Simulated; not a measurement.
**Ionisation of Cm⁺: one atom, several choices of relativity**

How much does the choice of relativity matter for taking an electron from Cm⁺? Both Cm⁺ ([Rn] 5f7 7s2) and Cm²⁺ ([Rn] 5f8) are run for each choice.

Program: a radial shooting solver on a logarithmic mesh, Libxc functionals. Level of theory: Kohn-Sham, LDA (Slater exchange, Perdew-Wang correlation), spin-unpolarised, spherical densities. These are calculated values, not measurements, unless marked.

### 1 The atom as given

```
element       : curium (Z = 96)
charge        : +1
electrons     : 95
configuration : [Rn] 5f7 7s2
ion           : Cm²⁺, [Rn] 5f8
choices       : non-relativistic; scalar-relativistic; Dirac, 2j+1 shares; Dirac, low j first; scalar-relativistic, finite nucleus; Dirac, 2j+1 shares, finite nucleus; Dirac, c × 1.5; Dirac, c × 100; Dirac, c × 10
```

In the logs a row gives level, spin channel, occupation and eigenvalue; Etot, Ekin, Encl (electron-nucleus), Eh (Hartree) and Exc are energies, all in hartree; err is the last residual, it the number of iterations.

### 2 non-relativistic: Cm⁺

Settings of this run:

```text
Z 96
configuration [Rn] 5f7 7s2
relativity non-relativistic
functional lda,pw
spin unpolarised
nucleus point
```

What it wrote:

```text
1s      1   2.0000       -4031.19209666
2s      1   2.0000        -705.66432419
2p      1   6.0000        -683.91329374
3s      1   2.0000        -180.60338035
3p      1   6.0000        -169.82772543
3d      1  10.0000        -149.62971583
4s      1   2.0000         -46.80971258
4p      1   6.0000         -41.75837286
4d      1  10.0000         -32.30057763
4f      1  14.0000         -19.12469949
5s      1   2.0000         -10.52787896
5p      1   6.0000          -8.51389817
5d      1  10.0000          -4.95958712
5f      1   7.0000          -0.85742144
6s      1   2.0000          -1.76277488
6p      1   6.0000          -1.19524651
7s      1   2.0000          -0.34314159
Etot -28386.1012643917
Ekin 28378.584256702983
Encl -67316.7607773424
Eh 11007.79918536126
Exc -455.72392911354973
err 1.8256728561451395e-09
it 14
```

The top filled level is 7s, -9.337 eV.

From the orbitals of this run (lengths in bohr):

| level | occupation | energy (eV) | <r> | outermost maximum (interpolated) | 90 % within | nodes |
| --- | --- | --- | --- | --- | --- | --- |
| 4f | 14 | -520.41 | 0.3226 | 0.263 | 0.495 | 0 |
| 5s | 2 | -286.48 | 0.7049 | 0.671 | 0.992 | 4 |
| 5p | 6 | -231.67 | 0.7319 | 0.689 | 1.04 | 3 |
| 5d | 10 | -134.96 | 0.8049 | 0.734 | 1.17 | 2 |
| 6s | 2 | -47.968 | 1.572 | 1.43 | 2.23 | 5 |
| 6p | 6 | -32.524 | 1.760 | 1.56 | 2.53 | 4 |
| 5f | 7 | -23.332 | 1.113 | 0.876 | 1.75 | 1 |
| 7s | 2 | -9.337 | 3.940 | 3.54 | 5.62 | 6 |

The radial density on a logarithmic grid:

| r (bohr) | 4πr²ρ (e/bohr) |
| --- | --- |
| 0.000525 | 2.000 |
| 0.000848 | 4.908 |
| 0.00137 | 11.60 |
| 0.00222 | 25.76 |
| 0.00358 | 51.82 |
| 0.00579 | 89.04 |
| 0.00935 | 120.3 |
| 0.0151 | 121.2 |
| 0.0244 | 121.3 |
| 0.0395 | 169.8 |
| 0.0638 | 165.8 |
| 0.102 | 168.3 |
| 0.165 | 141.9 |
| 0.267 | 131.9 |
| 0.432 | 65.50 |
| 0.697 | 44.00 |
| 1.13 | 17.98 |
| 1.82 | 7.107 |
| 2.94 | 1.300 |
| 4.76 | 0.4452 |
| 7.69 | 0.02172 |

### 3 non-relativistic: Cm²⁺

Settings of this run:

```text
Z 96
configuration [Rn] 5f8
relativity non-relativistic
functional lda,pw
spin unpolarised
nucleus point
```

What it wrote:

```text
1s      1   2.0000       -4031.13351564
2s      1   2.0000        -705.59180195
2p      1   6.0000        -683.84336645
3s      1   2.0000        -180.52042531
3p      1   6.0000        -169.74513480
3d      1  10.0000        -149.54781791
4s      1   2.0000         -46.73201488
4p      1   6.0000         -41.68070658
4d      1  10.0000         -32.22272780
4f      1  14.0000         -19.04515385
5s      1   2.0000         -10.46200981
5p      1   6.0000          -8.45066263
5d      1  10.0000          -4.90428544
5f      1   8.0000          -0.84208709
6s      1   2.0000          -1.80849991
6p      1   6.0000          -1.26150439
Etot -28386.1320505122
Ekin 28378.609268097607
Encl -67321.82265520774
Eh 11013.143098733985
Exc -456.0617621360499
err 2.2127382666584644e-09
it 15
```

Δ-SCF with non-relativistic: -0.838 eV.

### 4 scalar-relativistic: Cm⁺

Settings of this run:

```text
Z 96
configuration [Rn] 5f7 7s2
relativity scalar-relativistic
functional lda,pw
spin unpolarised
nucleus point
c 137.035999084
```

What it wrote:

```text
1s      1   2.0000       -4736.95607777
2s      1   2.0000        -900.77302862
2p      1   6.0000        -736.01667036
3s      1   2.0000        -230.83791069
3p      1   6.0000        -185.61612720
3d      1  10.0000        -149.12621247
4s      1   2.0000         -60.56387391
4p      1   6.0000         -45.83045515
4d      1  10.0000         -31.96589176
4f      1  14.0000         -17.58361214
5s      1   2.0000         -14.04901287
5p      1   6.0000          -9.38066558
5d      1  10.0000          -4.73654635
5f      1   7.0000          -0.54258321
6s      1   2.0000          -2.35908752
6p      1   6.0000          -1.24548556
7s      1   2.0000          -0.39597204
Etot -31210.17844667644
Ekin 37483.97223931459
Encl -79703.36244597234
Eh 11503.864233266424
Exc -494.6524732851215
err 9.141781194970613e-09
it 15
```

The top filled level is 7s, -10.775 eV.

### 5 scalar-relativistic: Cm²⁺

Settings of this run:

```text
Z 96
configuration [Rn] 5f8
relativity scalar-relativistic
functional lda,pw
spin unpolarised
nucleus point
c 137.035999084
```

What it wrote:

```text
1s      1   2.0000       -4737.01069372
2s      1   2.0000        -900.81622340
2p      1   6.0000        -736.06040294
3s      1   2.0000        -230.86987325
3p      1   6.0000        -185.64807806
3d      1  10.0000        -149.15857357
4s      1   2.0000         -60.59768881
4p      1   6.0000         -45.86466232
4d      1  10.0000         -32.00008725
4f      1  14.0000         -17.61658077
5s      1   2.0000         -14.08551825
5p      1   6.0000          -9.42056858
5d      1  10.0000          -4.78398070
5f      1   8.0000          -0.62831971
6s      1   2.0000          -2.45872970
6p      1   6.0000          -1.37589931
Etot -31209.804504631127
Ekin 37483.099705826884
Encl -79697.29913075213
Eh 11499.234500223483
Exc -494.83957992936587
err 1.188895869060377e-08
it 16
```

Δ-SCF with scalar-relativistic: 10.175 eV.

### 6 Dirac, 2j+1 shares: Cm⁺

Settings of this run:

```text
Z 96
configuration [Rn] 5f7 7s2
relativity Dirac
functional lda,pw
spin unpolarised
j_filling average
nucleus point
c 137.035999084
```

What it wrote:

```text
1s1/2   1   2.0000       -4724.37758841
2s1/2   1   2.0000        -897.20254763
2p1/2   1   2.0000        -866.20129007
2p3/2   1   4.0000        -692.02130855
3s1/2   1   2.0000        -229.84662226
3p1/2   1   2.0000        -215.78444785
3p3/2   1   4.0000        -175.20078539
3d3/2   1   4.0000        -153.35719495
3d5/2   1   6.0000        -145.33206205
4s1/2   1   2.0000         -60.28687059
4p1/2   1   2.0000         -53.88463692
4p3/2   1   4.0000         -43.06657843
4d3/2   1   4.0000         -33.00589999
4d5/2   1   6.0000         -31.04809980
4f5/2   1   6.0000         -17.78730518
4f7/2   1   8.0000         -17.25856023
5s1/2   1   2.0000         -13.97648879
5p1/2   1   2.0000         -11.40743047
5p3/2   1   4.0000          -8.69500110
5d3/2   1   4.0000          -4.95441687
5d5/2   1   6.0000          -4.55012518
5f5/2   1   3.0000          -0.56451321
5f7/2   1   4.0000          -0.51273944
6s1/2   1   2.0000          -2.34545238
6p1/2   1   2.0000          -1.58345889
6p3/2   1   4.0000          -1.13948857
7s1/2   1   2.0000          -0.39564333
Etot -31350.701693274037
Ekin 39469.49988773232
Encl -81898.76302627135
Eh 11581.261819846086
Exc -502.70037458109255
err 1.0267867581376856e-08
it 15
```

7s1/2 is the highest filled level (-10.766 eV).

### 7 Dirac, 2j+1 shares: Cm²⁺

Settings, as their differences from step 6:

```diff
@@ -1,3 +1,3 @@
 Z 96
-configuration [Rn] 5f7 7s2
+configuration [Rn] 5f8
 relativity Dirac
```

What it wrote:

```text
1s1/2   1   2.0000       -4724.43695524
2s1/2   1   2.0000        -897.24881810
2p1/2   1   2.0000        -866.25025927
2p3/2   1   4.0000        -692.06736645
3s1/2   1   2.0000        -229.88105136
3p1/2   1   2.0000        -215.81963780
3p3/2   1   4.0000        -175.23498109
3d3/2   1   4.0000        -153.39226302
3d5/2   1   6.0000        -145.36668322
4s1/2   1   2.0000         -60.32284195
4p1/2   1   2.0000         -53.92064384
4p3/2   1   4.0000         -43.10300722
4d3/2   1   4.0000         -33.04216822
4d5/2   1   6.0000         -31.08443921
4f5/2   1   6.0000         -17.82234292
4f7/2   1   8.0000         -17.29367242
5s1/2   1   2.0000         -14.01495032
5p1/2   1   2.0000         -11.44678858
5p3/2   1   4.0000          -8.73786481
5d3/2   1   4.0000          -5.00241122
5d5/2   1   6.0000          -4.60007369
5f5/2   1   3.4286          -0.64989572
5f7/2   1   4.5714          -0.60134254
6s1/2   1   2.0000          -2.44604933
6p1/2   1   2.0000          -1.69883011
6p3/2   1   4.0000          -1.27581435
Etot -31350.319005520534
Ekin 39468.141582286284
Encl -81892.02139955875
Eh 11576.440838210649
Exc -502.88002645871313
err 1.589767913846253e-08
it 16
```

Δ-SCF with Dirac, 2j+1 shares: 10.413 eV.

### 8 Dirac, low j first: Cm⁺

Settings of this run:

```text
Z 96
configuration [Rn] 5f7 7s2
relativity Dirac
functional lda,pw
spin unpolarised
j_filling energy
nucleus point
c 137.035999084
```

What it wrote:

```text
1s1/2   1   2.0000       -4724.34841515
2s1/2   1   2.0000        -897.17187026
2p1/2   1   2.0000        -866.17094598
2p3/2   1   4.0000        -691.99063558
3s1/2   1   2.0000        -229.81634470
3p1/2   1   2.0000        -215.75399464
3p3/2   1   4.0000        -175.17084200
3d3/2   1   4.0000        -153.32660664
3d5/2   1   6.0000        -145.30157661
4s1/2   1   2.0000         -60.25966843
4p1/2   1   2.0000         -53.85741348
4p3/2   1   4.0000         -43.03948855
4d3/2   1   4.0000         -32.97879265
4d5/2   1   6.0000         -31.02103385
4f5/2   1   6.0000         -17.76017101
4f7/2   1   8.0000         -17.23147990
5s1/2   1   2.0000         -13.95254305
5p1/2   1   2.0000         -11.38399295
5p3/2   1   4.0000          -8.67351953
5d3/2   1   4.0000          -4.93478865
5d5/2   1   6.0000          -4.53118973
5f5/2   1   6.0000          -0.55246189
5f7/2   1   1.0000          -0.50119667
6s1/2   1   2.0000          -2.33699475
6p1/2   1   2.0000          -1.57664613
6p3/2   1   4.0000          -1.13471703
7s1/2   1   2.0000          -0.39486012
Etot -31350.856254180868
Ekin 39469.883125203676
Encl -81901.4964560595
Eh 11583.499822857377
Exc -502.7427461824235
err 1.0269145564727918e-08
it 15
```

7s1/2 is the highest filled level (-10.745 eV).

### 9 Dirac, low j first: Cm²⁺

Settings, as their differences from step 8:

```diff
@@ -1,3 +1,3 @@
 Z 96
-configuration [Rn] 5f7 7s2
+configuration [Rn] 5f8
 relativity Dirac
```

What it wrote:

```text
1s1/2   1   2.0000       -4724.41204623
2s1/2   1   2.0000        -897.22267181
2p1/2   1   2.0000        -866.22438846
2p3/2   1   4.0000        -692.04122369
3s1/2   1   2.0000        -229.85518539
3p1/2   1   2.0000        -215.79363373
3p3/2   1   4.0000        -175.20938185
3d3/2   1   4.0000        -153.36615083
3d5/2   1   6.0000        -145.34065181
4s1/2   1   2.0000         -60.29943130
4p1/2   1   2.0000         -53.89721645
4p3/2   1   4.0000         -43.07968276
4d3/2   1   4.0000         -33.01883003
4d5/2   1   6.0000         -31.06113281
4f5/2   1   6.0000         -17.79898029
4f7/2   1   8.0000         -17.27035249
5s1/2   1   2.0000         -13.99412034
5p1/2   1   2.0000         -11.42637084
5p3/2   1   4.0000          -8.71903474
5d3/2   1   4.0000          -4.98511318
5d5/2   1   6.0000          -4.58334770
5f5/2   1   6.0000          -0.63929803
5f7/2   1   2.0000          -0.59121158
6s1/2   1   2.0000          -2.43811579
6p1/2   1   2.0000          -1.69234760
6p3/2   1   4.0000          -1.27110885
Etot -31350.44325839814
Ekin 39468.448955264954
Encl -81894.3588238655
Eh 11578.3830746542
Exc -502.9164644517865
err 1.551231781528511e-08
it 16
```

Dirac, low j first gives an ionisation energy of 11.238 eV.

### 10 scalar-relativistic, finite nucleus: Cm⁺

Settings of this run:

```text
Z 96
configuration [Rn] 5f7 7s2
relativity scalar-relativistic
functional lda,pw
spin unpolarised
nucleus finite rms 5.8153 fm
c 137.035999084
```

What it wrote:

```text
1s      1   2.0000       -4726.58186285
2s      1   2.0000        -898.93485977
2p      1   6.0000        -736.07314970
3s      1   2.0000        -230.40019267
3p      1   6.0000        -185.63366943
3d      1  10.0000        -149.14106063
4s      1   2.0000         -60.44380440
4p      1   6.0000         -45.83650426
4d      1  10.0000         -31.97082193
4f      1  14.0000         -17.58751006
5s      1   2.0000         -14.01745605
5p      1   6.0000          -9.38279795
5d      1  10.0000          -4.73816342
5f      1   7.0000          -0.54355822
6s      1   2.0000          -2.35312880
6p      1   6.0000          -1.24627129
7s      1   2.0000          -0.39543899
Etot -31183.870362460715
Ekin 37301.74030358714
Encl -79493.52913166434
Eh 11502.313643945843
Exc -494.395178329357
err 9.12096291860483e-09
it 15
```

The top filled level is 7s, -10.760 eV.

### 11 scalar-relativistic, finite nucleus: Cm²⁺

Settings, as their differences from step 10:

```diff
@@ -1,3 +1,3 @@
 Z 96
-configuration [Rn] 5f7 7s2
+configuration [Rn] 5f8
 relativity scalar-relativistic
```

What it wrote:

```text
1s      1   2.0000       -4726.63578688
2s      1   2.0000        -898.97735748
2p      1   6.0000        -736.11620718
3s      1   2.0000        -230.43147135
3p      1   6.0000        -185.66494487
3d      1  10.0000        -149.17274626
4s      1   2.0000         -60.47695189
4p      1   6.0000         -45.87003897
4d      1  10.0000         -32.00434522
4f      1  14.0000         -17.61980622
5s      1   2.0000         -14.05331558
5p      1   6.0000          -9.42203856
5d      1  10.0000          -4.78494031
5f      1   8.0000          -0.62865209
6s      1   2.0000          -2.45233020
6p      1   6.0000          -1.37609318
Etot -31183.49848925817
Ekin 37300.880148240576
Encl -79487.54158861075
Eh 11497.746146406975
Exc -494.5831952949709
err 1.1751859209467418e-08
it 16
```

Δ-SCF with scalar-relativistic, finite nucleus: 10.119 eV.

(Continued in part 2 of 2.)

Timing: 18 timed runs behind this needed 0.15 to 0.24 s of wall time each (median 0.23 s), on one thread (processor not recorded).
